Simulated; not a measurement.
# Kr³⁺ in [Ar] 3d10 4s2 4p3: an all-electron calculation

Wanted: eigenvalues, radial structure and energy terms of the krypton ion Kr3+.

The numbers are computed with a radial shooting solver on a logarithmic mesh, Libxc functionals (scalar-relativistic Kohn-Sham, r2SCAN, spin-polarised, spherical densities, finite nucleus; open shells are filled with parallel spins first), except any that are marked as measured or tabulated.

**Measured values to compare with.**

NIST reports: ionisation energy of Kr³⁺ 50.85 ± 0.11 eV.

How close the calculation comes is told below.

### 1 What is computed

| Quantity | Value |
| --- | --- |
| element | krypton (Z = 36) |
| charge | +3 |
| electrons | 33 |
| configuration | [Ar] 3d10 4s2 4p3 |
| nuclear rms radius | 4.1884 fm |

The outer shells:

Kr³⁺
```
[Ar] core
3d [↑↓][↑↓][↑↓][↑↓][↑↓]
4s [↑↓]
4p [↑ ][↑ ][↑ ]
```

In the logs a row gives level, spin channel, occupation and eigenvalue; Etot, Ekin, Encl (electron-nucleus), Eh (Hartree) and Exc are energies, all in hartree; err is the last residual, it the number of iterations.

### 2 The run

Input:

```text
Z 36
configuration [Ar] 3d10 4s2 4p3 5s0 4d0
relativity scalar-relativistic
functional r2scan,r2scan
spin polarised
nucleus finite rms 4.1884 fm
c 137.035999084
```

The log of the run:

```text
1s      1   1.0000        -523.15959530
2s      1   1.0000         -70.55187314
2p      1   3.0000         -62.47753333
3s      1   1.0000         -11.42723484
3p      1   3.0000          -8.82427478
3d      1   5.0000          -4.53308772
4s      1   1.0000          -2.27259654
4p      1   3.0000          -1.66881614
5s      1   0.0000          -0.69234075
4d      1   0.0000          -0.82481542
1s      2   1.0000        -523.14350944
2s      2   1.0000         -70.54873593
2p      2   3.0000         -62.46546761
3s      2   1.0000         -11.41372558
3p      2   3.0000          -8.80770549
3d      2   5.0000          -4.51101572
4s      2   1.0000          -2.09155694
4p      2   0.0000          -1.48603029
5s      2   0.0000          -0.48942720
4d      2   0.0000          -0.63098954
Etot -2788.0025042290413
Ekin 2852.0034586842467
Encl -6676.536551733025
Eh 1132.286515716696
Exc -95.75592689695941
err 1.6922259513322306e-06
it 12
```

### 3 Shells

Radial moments (bohr):

```tsv
level	occupation	energy (eV)	<r>	outermost maximum (interpolated)	90 % within	nodes
1s up	1	-14235.9	0.04149	0.0271	0.0742	0
1s down	1	-14235.5	0.04149	0.0271	0.0742	0
2s up	1	-1919.8	0.1833	0.154	0.283	1
2s down	1	-1919.7	0.1833	0.154	0.283	1
2p up	3	-1700.1	0.1601	0.123	0.261	0
2p down	3	-1699.8	0.1601	0.123	0.261	0
3s up	1	-310.95	0.5288	0.466	0.786	2
3s down	1	-310.58	0.5289	0.466	0.786	2
3p up	3	-240.12	0.5394	0.463	0.821	1
3p down	3	-239.67	0.5392	0.463	0.820	1
3d up	5	-123.35	0.5547	0.412	0.907	0
3d down	5	-122.75	0.5518	0.413	0.900	0
4s up	1	-61.841	1.470	1.31	2.14	3
4s down	1	-56.914	1.467	1.30	2.14	3
4p up	3	-45.411	1.651	1.45	2.42	2
4p down	0	-40.437	1.650	1.44	2.43	2
4d up	0	-22.444	2.214	1.89	3.34	1
5s up	0	-18.840	3.381	3.11	4.88	4
4d down	0	-17.170	2.168	1.86	3.24	1
```

The radial density on a logarithmic grid:

```tsv
r (bohr)	4πr²ρ (e/bohr)
0.00160	1.155
0.00241	2.394
0.00362	4.820
0.00545	9.288
0.00820	16.75
0.0123	27.39
0.0185	38.75
0.0279	44.76
0.0419	41.12
0.0630	36.99
0.0948	46.65
0.143	52.82
0.214	35.55
0.322	31.87
0.485	35.89
0.729	16.89
1.10	5.899
1.65	3.683
2.48	0.8455
3.73	0.03332
```

Radial Coulomb (F) and exchange (G) integrals, eV:

```tsv
integral	shells	value
F0	4p, 4p	14.835
F2	4p, 4p	7.917
F0	4p, 4s	15.652
G1	4p, 4s	10.638
F0	4p, 3d	19.089
F2	4p, 3d	4.244
G1	4p, 3d	1.440
G3	4p, 3d	1.342
F0	4p, 3p	19.138
F2	4p, 3p	4.113
```

X-ray form factor f at sin θ/λ (1/Å): 0.05: 32.62, 0.15: 30.02, 0.25: 26.37, 0.4: 21.51, 0.6: 16.56, 1: 9.75, 1.5: 6.38.

### 4 Results

| quantity | value |
| --- | --- |
| total energy | -2788.00250 hartree |
| exchange-correlation share of it | 3.43 % |
| −T/E | 1.0230 |
| highest occupied level | 4p up, -45.411 eV |
| most extended occupied level | 4p up, <r> = 1.65 bohr |
| radius at density 0.001 e/bohr³ | 3.23 bohr |
| maxima of the radial density | 3 |
| ionisation energy, NIST | 50.9 (exp.) eV |

**Reading.** 4 principal shells are occupied and 3 maxima appear in the radial density; where shells overlap, one shows as a shoulder or not at all. Relativity lifts −T/E to 1.023. The top level binds by 45.411 eV, 89 % of the NIST ionisation energy of 50.9 eV; the potential of a semilocal functional falls off too fast, so its top eigenvalue is too shallow. Open shells are spherical and high-spin; term and fine-structure splittings are not resolved.

Time and hardware: the run behind this took 0.15 s of wall time on one thread (processor not recorded).
